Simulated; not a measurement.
# C2H7BrSi: a spread of methods and bases

How do the results and run time of C2H7BrSi respond when the settings are drawn wide?

The runs use an electronic-structure code, Gaussian basis; the settings change from run to run.

## 1. The molecule

The geometry comes from an earlier relaxation with PBE0-D4 in a triple-zeta def2 set; it is a stationary point, not always the lowest conformer.

SMILES `CC[SiH2]Br`, 11 atoms, charge 0, spin multiplicity 1.

Atoms are counted from 1 here; the program's logs count them from 0.

Bond lengths: C1–C2 1.527 Å, C1–H5 1.092 Å, C1–H6 1.093 Å, C1–H7 1.093 Å, C2–Si3 1.865 Å, C2–H8 1.095 Å, C2–H9 1.095 Å, Si3–Br4 2.229 Å, Si3–H10 1.484 Å, Si3–H11 1.484 Å. Angles: C2–C1–H5 111.2°, C2–C1–H6 111.6°, C2–C1–H7 111.6°, H5–C1–H6 107.4°, H5–C1–H7 107.4°, H6–C1–H7 107.5°, C1–C2–Si3 112.2°, C1–C2–H8 110.9°, C1–C2–H9 110.9°, Si3–C2–H8 108.1°, Si3–C2–H9 108.1°, H8–C2–H9 106.3°, C2–Si3–Br4 110.1°, C2–Si3–H10 111.4°, C2–Si3–H11 111.4°, Br4–Si3–H10 107.3°, Br4–Si3–H11 107.3°, H10–Si3–H11 109.3°.

## 2. PBE0/6-31G

Options: D3(BJ) with three-body dispersion.

File in.yaml:

```yaml
crystal:
  periodic: [false, false, false]
  atoms:
    - {symbol: C, position_ang: [0.066668, 1.467167, 0.047194]}
    - {symbol: C, position_ang: [-0.669426, 0.129251, 0.081715]}
    - {symbol: Si, position_ang: [0.491251, -1.319674, -0.098539]}
    - {symbol: Br, position_ang: [-0.653812, -3.231026, -0.039876]}
    - {symbol: H, position_ang: [-0.628365, 2.303197, 0.154241]}
    - {symbol: H, position_ang: [0.603105, 1.606969, -0.894890]}
    - {symbol: H, position_ang: [0.798073, 1.544909, 0.855799]}
    - {symbol: H, position_ang: [-1.219414, 0.010300, 1.020535]}
    - {symbol: H, position_ang: [-1.412870, 0.071846, -0.719541]}
    - {symbol: H, position_ang: [1.211912, -1.277022, -1.395570]}
    - {symbol: H, position_ang: [1.478278, -1.362818, 1.009332]}
basis:
  gaussian: {orbitals: 6-31G}
hamiltonian: {xc: {name: PBE0}, dispersion: d3bjatm}
```

Launch:

```bash
$ dft run in.yaml --threads 4 --pin off --events-out ev --progress --plain --max-ram 10444MiB
```

What it wrote:

```text
Functional definition: PBE0
  name "PBE0"
  cite "Adamo & Barone, J. Chem. Phys. 110, 6158 (1999) doi:10.1063/1.478522"
  cite "Perdew, Burke & Ernzerhof, Phys. Rev. Lett. 77, 3865 (1996) doi:10.1103/PhysRevLett.77.3865"
  parent pbe
  parameter a = 0.25
  parameter kappa = 0.804
  parameter beta = 0.06672455060314922
  exchange = (1 - a)*pbe_x(kappa = kappa, mu = beta*pi^2/3) + a*exact_x
  correlation = pbe_c(beta = beta)
878 factors; integrals over basis functions are off by at most 5.1e-4 eV
mean field evaluation 1: about -80083.0622 eV, gradient 4.1e1 eV
mean field evaluation 2: about -80081.5272 eV, gradient 4.6e1 eV
mean field evaluation 4: about -80087.1324 eV, gradient 1.5e0 eV
mean field evaluation 8: about -80087.2766 eV, gradient 1.2e-1 eV
mean field evaluation 16: about -80087.2767 eV, gradient 5.1e-5 eV
mean field -80087.27668724 eV, -2943.1531331501 hartree, gradient 5.1e-5 eV, S^2 0.000000; 0 other end points of the search recorded, 0 dependent functions left out
reference -80087.27671026 eV, -2943.1531339960 hartree; 34, 34 occupied and 40, 40 virtual orbitals, 878 factors
Total energy: -80087.49685535 eV, -2943.1612241791 hartree
```

Run time: 0.75 s. Hardware: 4 threads of INTEL XEON PLATINUM 8581C at 2.10GHz, shared host.

## 3. B2GP-PLYP/def2-TZVPD

This run has coordinates scaled by 0.96.

File in.yaml:

```yaml
crystal:
  periodic: [false, false, false]
  atoms:
    - {symbol: C, position_ang: [0.064001, 1.408481, 0.045306]}
    - {symbol: C, position_ang: [-0.642649, 0.124081, 0.078446]}
    - {symbol: Si, position_ang: [0.471601, -1.266887, -0.094598]}
    - {symbol: Br, position_ang: [-0.627659, -3.101785, -0.038281]}
    - {symbol: H, position_ang: [-0.603230, 2.211069, 0.148072]}
    - {symbol: H, position_ang: [0.578981, 1.542690, -0.859094]}
    - {symbol: H, position_ang: [0.766150, 1.483113, 0.821567]}
    - {symbol: H, position_ang: [-1.170637, 0.009888, 0.979713]}
    - {symbol: H, position_ang: [-1.356355, 0.068972, -0.690759]}
    - {symbol: H, position_ang: [1.163436, -1.225941, -1.339748]}
    - {symbol: H, position_ang: [1.419147, -1.308305, 0.968958]}
basis:
  gaussian: {orbitals: def2-TZVPD}
hamiltonian: {xc: {name: B2GP-PLYP}}
```

Same command.

What it wrote:

```text
Functional definition: B2GP-PLYP
  name "B2GP-PLYP"
  cite "Karton, Tarnopolsky, Lamère, Schatz & Martin, J. Phys. Chem. A 112, 12868 (2008) doi:10.1021/jp801805p"
  cite "Becke, Phys. Rev. A 38, 3098 (1988) doi:10.1103/PhysRevA.38.3098"
  cite "Lee, Yang & Parr, Phys. Rev. B 37, 785 (1988) doi:10.1103/PhysRevB.37.785"
  parameter a = 0.65
  parameter c = 0.36
  exchange = (1 - a)*b88_x + a*exact_x
  correlation = (1 - c)*lyp_c + c*(mp2_os + mp2_ss)
1622 factors; integrals over basis functions are off by at most 1.1e-3 eV
mean field evaluation 1: about -80080.4707 eV, gradient 4.4e1 eV
mean field evaluation 2: about -80080.5149 eV, gradient 4.4e1 eV
mean field evaluation 4: about -80084.8045 eV, gradient 2.6e0 eV
mean field evaluation 8: about -80084.8261 eV, gradient 2.4e-1 eV
mean field evaluation 16: about -80084.8262 eV, gradient 3.3e-5 eV
mean field -80084.82615340 eV, -2943.0630776926 hartree, gradient 8.6e-6 eV, S^2 0.000000; 0 other end points of the search recorded, 0 dependent functions left out
16 core orbitals not correlated: weight in the atoms' cores, before any rotation towards them, 1.000 or more for the frozen orbitals, at most 0.000 for the correlated occupied ones
reference -80084.82629568 eV, -2943.0630829214 hartree; 18, 18 occupied and 203, 203 virtual orbitals, 1622 factors
second order -22.96129169 eV of doubles, -0.00000000 eV of singles
Total energy: -80093.09236069 eV, -2943.3668552076 hartree
```

Run time: 5 s. Hardware: 4 threads of INTEL XEON PLATINUM 8581C at 2.10GHz, shared host; peak memory 0.75 GiB.

## 4. PBE-QIDH/aug-pcseg-2

Set apart from the defaults: a point charge of 0.50 e beside it, high accuracy.

File in.yaml:

```yaml
crystal:
  periodic: [false, false, false]
  atoms:
    - {symbol: C, position_ang: [0.066668, 1.467167, 0.047194]}
    - {symbol: C, position_ang: [-0.669426, 0.129251, 0.081715]}
    - {symbol: Si, position_ang: [0.491251, -1.319674, -0.098539]}
    - {symbol: Br, position_ang: [-0.653812, -3.231026, -0.039876]}
    - {symbol: H, position_ang: [-0.628365, 2.303197, 0.154241]}
    - {symbol: H, position_ang: [0.603105, 1.606969, -0.894890]}
    - {symbol: H, position_ang: [0.798073, 1.544909, 0.855799]}
    - {symbol: H, position_ang: [-1.219414, 0.010300, 1.020535]}
    - {symbol: H, position_ang: [-1.412870, 0.071846, -0.719541]}
    - {symbol: H, position_ang: [1.211912, -1.277022, -1.395570]}
    - {symbol: H, position_ang: [1.478278, -1.362818, 1.009332]}
basis:
  gaussian: {orbitals: aug-pcseg-2, point_charges: [{charge: 0.50, position_ang: [6.476, -0.094, -0.097]}]}
hamiltonian: {xc: {name: PBE-QIDH}}
accuracy: high
```

The command is unchanged.

What it wrote:

```text
Functional definition: PBE-QIDH
  name "PBE-QIDH"
  cite "Brémond, Sancho-García, Pérez-Jiménez & Adamo, J. Chem. Phys. 141, 031101 (2014) doi:10.1063/1.4890314"
  cite "Perdew, Burke & Ernzerhof, Phys. Rev. Lett. 77, 3865 (1996) doi:10.1103/PhysRevLett.77.3865"
  parameter a = 3^(-1/3)
  parameter c = 1/3
  exchange = (1 - a)*pbe_x + a*exact_x
  correlation = (1 - c)*pbe_c + c*(mp2_os + mp2_ss)
5325 factors; integrals over basis functions are off by at most 4.8e-9 eV
mean field evaluation 1: about -80078.5811 eV, gradient 4.1e1 eV
mean field evaluation 2: about -80078.7084 eV, gradient 4.1e1 eV
mean field evaluation 4: about -80082.7760 eV, gradient 2.5e0 eV
mean field evaluation 8: about -80082.8004 eV, gradient 1.8e-1 eV
mean field evaluation 16: about -80082.8005 eV, gradient 4.5e-5 eV
mean field -80082.80051912 eV, -2942.9886370059 hartree, gradient 6.5e-8 eV, S^2 0.000000; 0 other end points of the search recorded, 0 dependent functions left out
16 core orbitals not correlated: weight in the atoms' cores, before any rotation towards them, 1.000 or more for the frozen orbitals, at most 0.000 for the correlated occupied ones
reference -80082.80052196 eV, -2942.9886371101 hartree; 18, 18 occupied and 328, 328 virtual orbitals, 5325 factors
second order -21.66178764 eV of doubles, -0.00000000 eV of singles
Total energy: -80090.02111784 eV, -2943.2539891143 hartree
```

Wall time 38 s (4 threads of INTEL XEON PLATINUM 8581C at 2.10GHz, shared host); peak memory 4.5 GiB.

## 5. wB97/ANO-RCC-VTZP

Options: atoms shaken by 0.03 Å, high accuracy, the search for lower states set to full.

File in.yaml:

```yaml
crystal:
  periodic: [false, false, false]
  atoms:
    - {symbol: C, position_ang: [0.088069, 1.499747, 0.016892]}
    - {symbol: C, position_ang: [-0.671844, 0.173737, 0.044615]}
    - {symbol: Si, position_ang: [0.460255, -1.306894, -0.092759]}
    - {symbol: Br, position_ang: [-0.674065, -3.214647, -0.050290]}
    - {symbol: H, position_ang: [-0.609595, 2.320498, 0.134427]}
    - {symbol: H, position_ang: [0.667954, 1.584152, -0.931793]}
    - {symbol: H, position_ang: [0.769891, 1.494449, 0.805474]}
    - {symbol: H, position_ang: [-1.151619, 0.061060, 1.000539]}
    - {symbol: H, position_ang: [-1.426524, 0.038983, -0.744692]}
    - {symbol: H, position_ang: [1.253785, -1.304949, -1.384487]}
    - {symbol: H, position_ang: [1.485347, -1.360838, 0.973040]}
basis:
  gaussian: {orbitals: ANO-RCC-VTZP}
hamiltonian: {xc: {name: wB97}}
accuracy: high
scf: {lower_state_search: full}
output: {forces: true}
```

The command is unchanged.

What it wrote:

```text
Functional definition: wB97
  name "wB97"
  cite "Chai & Head-Gordon, J. Chem. Phys. 128, 084106 (2008) doi:10.1063/1.2834918"
  cite "Becke, J. Chem. Phys. 107, 8554 (1997) doi:10.1063/1.475007"
  parameter omega = 0.4/bohr
  parameter cx1 = 1.13116
  parameter cx2 = -2.74915
  parameter cx3 = 12.0900
  parameter cx4 = -5.71642
  parameter css1 = -2.55352
  parameter css2 = 11.8926
  parameter css3 = -26.9452
  parameter css4 = 17.0927
  parameter cos1 = 3.99051
  parameter cos2 = -17.0066
  parameter cos3 = 1.07292
  parameter cos4 = 8.88211
  # The coefficients of nought are those of the uniform gas.
  exchange = spin_sum(e_x_unif_sr(omega)*poly(b97_u_x, 1, cx1, cx2, cx3, cx4)) + exact_x_lr(omega)
  correlation = spin_sum(e_c_pw_same_spin*poly(b97_u_same, 1, css1, css2, css3, css4))
      + integral(e_c_pw_opposite_spin*poly(b97_u_opposite, 1, cos1, cos2, cos3, cos4))
4392 factors; integrals over basis functions are off by at most 4.3e-9 eV
996 factors; integrals over basis functions are off by at most 1.9e-9 eV
mean field evaluation 1: about -81008.6773 eV, gradient 3.5e1 eV
mean field evaluation 2: about -81008.6880 eV, gradient 3.5e1 eV
mean field evaluation 4: about -81011.6905 eV, gradient 2.0e0 eV
mean field evaluation 8: about -81011.7078 eV, gradient 2.2e-1 eV
mean field evaluation 16: about -81011.7079 eV, gradient 4.6e-5 eV
mean field -81011.70791755 eV, -2977.1253542620 hartree, gradient 3.0e-8 eV, S^2 0.000000; 0 other end points of the search recorded, 0 dependent functions left out
the calculation of the forces begins
reference -81011.70791553 eV, -2977.1253541878 hartree; 34, 34 occupied and 201, 201 virtual orbitals, 4392 factors
Total energy: -81011.70791553 eV, -2977.1253541878 hartree
Relativity: scalar
Atom 0 at     0.088069     1.499747     0.016892 Å, force    -0.783922    -0.681082    -2.102305 eV/Å
Atom 1 at    -0.671844     0.173737     0.044615 Å, force     0.308731    -0.695471    -0.426799 eV/Å
Atom 2 at     0.460255    -1.306894    -0.092759 Å, force     0.710148     0.025355    -0.716303 eV/Å
Atom 3 at    -0.674065    -3.214647    -0.050290 Å, force    -0.061526     0.058514     0.047643 eV/Å
Atom 4 at    -0.609595     2.320498     0.134427 Å, force     0.064970     0.346985    -0.117454 eV/Å
Atom 5 at     0.667954     1.584152    -0.931793 Å, force    -0.461650     0.255845     0.582081 eV/Å
Atom 6 at     0.769891     1.494449     0.805474 Å, force     1.283073     0.285922     1.460047 eV/Å
Atom 7 at    -1.151619     0.061060     1.000539 Å, force    -0.588745    -0.027128     0.487940 eV/Å
Atom 8 at    -1.426524     0.038983    -0.744692 Å, force     0.074773     0.360545     0.208815 eV/Å
Atom 9 at     1.253785    -1.304949    -1.384487 Å, force    -0.423307     0.042980     0.381432 eV/Å
Atom 10 at     1.485347    -1.360838     0.973040 Å, force    -0.122544     0.027536     0.194902 eV/Å
Dipole moment:     0.003302     0.433948     0.044230 e Å
```

It took 2.9 min on 4 threads of INTEL XEON PLATINUM 8581C at 2.10GHz, shared host; peak memory 2.4 GiB.

Largest force 2.345 eV/Å, dipole 2.10 D.

## 6. wPBEh/cc-pVDZ

This run has atoms shaken by 0.08 Å, high accuracy.

File in.yaml:

```yaml
crystal:
  periodic: [false, false, false]
  atoms:
    - {symbol: C, position_ang: [0.041369, 1.560602, 0.018099]}
    - {symbol: C, position_ang: [-0.661315, 0.215376, 0.153627]}
    - {symbol: Si, position_ang: [0.430782, -1.338362, -0.016048]}
    - {symbol: Br, position_ang: [-0.664697, -3.350061, -0.058025]}
    - {symbol: H, position_ang: [-0.650387, 2.293321, 0.197023]}
    - {symbol: H, position_ang: [0.580209, 1.565451, -0.944160]}
    - {symbol: H, position_ang: [0.902318, 1.613516, 0.871870]}
    - {symbol: H, position_ang: [-1.238765, -0.032339, 0.955363]}
    - {symbol: H, position_ang: [-1.504778, 0.124582, -0.670273]}
    - {symbol: H, position_ang: [1.273524, -1.345801, -1.368454]}
    - {symbol: H, position_ang: [1.576883, -1.436637, 0.967217]}
basis:
  gaussian: {orbitals: cc-pVDZ}
hamiltonian: {xc: {name: wPBEh}}
accuracy: high
output: {forces: true}
```

Same command.

What it wrote:

```text
Functional definition: wPBEh
  name "wPBEh"
  cite "Heyd, Scuseria & Ernzerhof, J. Chem. Phys. 118, 8207 (2003) doi:10.1063/1.1564060"
  cite "Krukau, Vydrov, Izmaylov & Scuseria, J. Chem. Phys. 125, 224106 (2006) doi:10.1063/1.2404663"
  cite "Heyd & Scuseria, J. Chem. Phys. 120, 7274 (2004) doi:10.1063/1.1668634"
  cite "Ernzerhof & Perdew, J. Chem. Phys. 109, 3313 (1998) doi:10.1063/1.476928"
  cite "Perdew, Burke & Ernzerhof, Phys. Rev. Lett. 77, 3865 (1996) doi:10.1103/PhysRevLett.77.3865"
  parent pbe
  parameter a = 0.25
  parameter omega = 0.11/bohr
  exchange = wpbe_x - a*pbe_x_sr(omega) + a*exact_x_sr(omega)
  correlation = pbe_c
2539 factors; integrals over basis functions are off by at most 8.8e-9 eV
111 factors; integrals over basis functions are off by at most 1.9e-9 eV
mean field evaluation 1: about -80091.9574 eV, gradient 4.7e1 eV
mean field evaluation 2: about -80086.4001 eV, gradient 6.4e1 eV
mean field evaluation 4: about -80097.6888 eV, gradient 1.9e0 eV
mean field evaluation 8: about -80097.8978 eV, gradient 1.9e-1 eV
mean field evaluation 16: about -80097.8979 eV, gradient 3.1e-5 eV
mean field -80097.89787349 eV, -2943.5434545455 hartree, gradient 3.8e-8 eV, S^2 0.000000; 0 other end points of the search recorded, 0 dependent functions left out
the calculation of the forces begins
reference -80097.89787704 eV, -2943.5434546761 hartree; 34, 34 occupied and 74, 74 virtual orbitals, 2539 factors
Total energy: -80097.89787704 eV, -2943.5434546761 hartree
Atom 0 at     0.041369     1.560602     0.018099 Å, force     3.987895    -3.292952     2.105862 eV/Å
Atom 1 at    -0.661315     0.215376     0.153627 Å, force    -0.052978    -0.872131    -4.553102 eV/Å
Atom 2 at     0.430782    -1.338362    -0.016048 Å, force     1.435789    -0.149024    -1.697161 eV/Å
Atom 3 at    -0.664697    -3.350061    -0.058025 Å, force     0.088917     0.639937     0.175953 eV/Å
Atom 4 at    -0.650387     2.293321     0.197023 Å, force    -1.746262     2.654089     0.135448 eV/Å
Atom 5 at     0.580209     1.565451    -0.944160 Å, force    -0.322647     0.551533     0.076902 eV/Å
Atom 6 at     0.902318     1.613516     0.871870 Å, force    -1.870949     0.164114    -1.842139 eV/Å
Atom 7 at    -1.238765    -0.032339     0.955363 Å, force    -1.718914     0.087850     3.452457 eV/Å
Atom 8 at    -1.504778     0.124582    -0.670273 Å, force     1.624847     0.066553     0.965519 eV/Å
Atom 9 at     1.273524    -1.345801    -1.368454 Å, force    -0.914701     0.109915     0.937808 eV/Å
Atom 10 at     1.576883    -1.436637     0.967217 Å, force    -0.511000     0.040115     0.242454 eV/Å
Dipole moment:    -0.055830     0.515591     0.081015 e Å
```

Run time: 4.5 s. Hardware: 4 threads of INTEL XEON PLATINUM 8581C at 2.10GHz, shared host; peak memory 0.55 GiB.

Largest force 5.584 eV/Å, dipole 2.52 D.

## 7. B97/def2-TZVPD

Set apart from the defaults: high accuracy.

File in.yaml:

```yaml
crystal:
  periodic: [false, false, false]
  atoms:
    - {symbol: C, position_ang: [0.066668, 1.467167, 0.047194]}
    - {symbol: C, position_ang: [-0.669426, 0.129251, 0.081715]}
    - {symbol: Si, position_ang: [0.491251, -1.319674, -0.098539]}
    - {symbol: Br, position_ang: [-0.653812, -3.231026, -0.039876]}
    - {symbol: H, position_ang: [-0.628365, 2.303197, 0.154241]}
    - {symbol: H, position_ang: [0.603105, 1.606969, -0.894890]}
    - {symbol: H, position_ang: [0.798073, 1.544909, 0.855799]}
    - {symbol: H, position_ang: [-1.219414, 0.010300, 1.020535]}
    - {symbol: H, position_ang: [-1.412870, 0.071846, -0.719541]}
    - {symbol: H, position_ang: [1.211912, -1.277022, -1.395570]}
    - {symbol: H, position_ang: [1.478278, -1.362818, 1.009332]}
basis:
  gaussian: {orbitals: def2-TZVPD}
hamiltonian: {xc: {name: B97}}
accuracy: high
output: {forces: true}
```

Launched as before.

What it wrote:

```text
Functional definition: B97
  name "B97"
  cite "Becke, J. Chem. Phys. 107, 8554 (1997) doi:10.1063/1.475007"
  parameter cx = 0.1943
  parameter cx0 = 0.8094
  parameter cx1 = 0.5073
  parameter cx2 = 0.7481
  parameter css0 = 0.1737
  parameter css1 = 2.3487
  parameter css2 = -2.4868
  parameter cos0 = 0.9454
  parameter cos1 = 0.7471
  parameter cos2 = -4.5961
  exchange = spin_sum(e_x_unif_s*poly(b97_u_x, cx0, cx1, cx2)) + cx*exact_x
  correlation = spin_sum(e_c_pw_same_spin*poly(b97_u_same, css0, css1, css2))
      + integral(e_c_pw_opposite_spin*poly(b97_u_opposite, cos0, cos1, cos2))
3839 factors; integrals over basis functions are off by at most 4.9e-9 eV
mean field evaluation 1: about -80101.5833 eV, gradient 5.9e1 eV
mean field evaluation 2: about -80093.8559 eV, gradient 7.7e1 eV
mean field evaluation 4: about -80109.5880 eV, gradient 3.0e0 eV
mean field evaluation 8: about -80109.6855 eV, gradient 1.5e-1 eV
mean field evaluation 16: about -80109.6855 eV, gradient 4.7e-5 eV
mean field -80109.68554950 eV, -2943.9766436490 hartree, gradient 3.7e-8 eV, S^2 0.000000; 0 other end points of the search recorded, 0 dependent functions left out
the calculation of the forces begins
reference -80109.68555314 eV, -2943.9766437827 hartree; 34, 34 occupied and 203, 203 virtual orbitals, 3839 factors
Total energy: -80109.68555314 eV, -2943.9766437827 hartree
Atom 0 at     0.066668     1.467167     0.047194 Å, force     0.102735     0.247106    -0.002646 eV/Å
Atom 1 at    -0.669426     0.129251     0.081715 Å, force    -0.146578    -0.147743     0.011055 eV/Å
Atom 2 at     0.491251    -1.319674    -0.098539 Å, force     0.190272    -0.019062    -0.021706 eV/Å
Atom 3 at    -0.653812    -3.231026    -0.039876 Å, force    -0.089051    -0.186575     0.003226 eV/Å
Atom 4 at    -0.628365     2.303197     0.154241 Å, force    -0.031099     0.052688     0.005320 eV/Å
Atom 5 at     0.603105     1.606969    -0.894890 Å, force     0.026017     0.019446    -0.045341 eV/Å
Atom 6 at     0.798073     1.544909     0.855799 Å, force     0.035434     0.016432     0.039794 eV/Å
Atom 7 at    -1.219414     0.010300     1.020535 Å, force    -0.036910     0.007394     0.044813 eV/Å
Atom 8 at    -1.412870     0.071846    -0.719541 Å, force    -0.045764     0.010244    -0.035020 eV/Å
Atom 9 at     1.211912    -1.277022    -1.395570 Å, force    -0.000756    -0.000572     0.016540 eV/Å
Atom 10 at     1.478278    -1.362818     1.009332 Å, force    -0.004300     0.000641    -0.016035 eV/Å
Dipole moment:     0.031044     0.436402     0.012112 e Å
```

Run time: 26 s. Hardware: 4 threads of INTEL XEON PLATINUM 8581C at 2.10GHz, shared host; peak memory 1.9 GiB.

Largest force 0.268 eV/Å, dipole 2.10 D.

(Continued in part 2 of 2.)

Hardware for the timed runs behind this: 4 threads of Intel Xeon Platinum 8581C. The machines were shared with other jobs. The program was a development build.
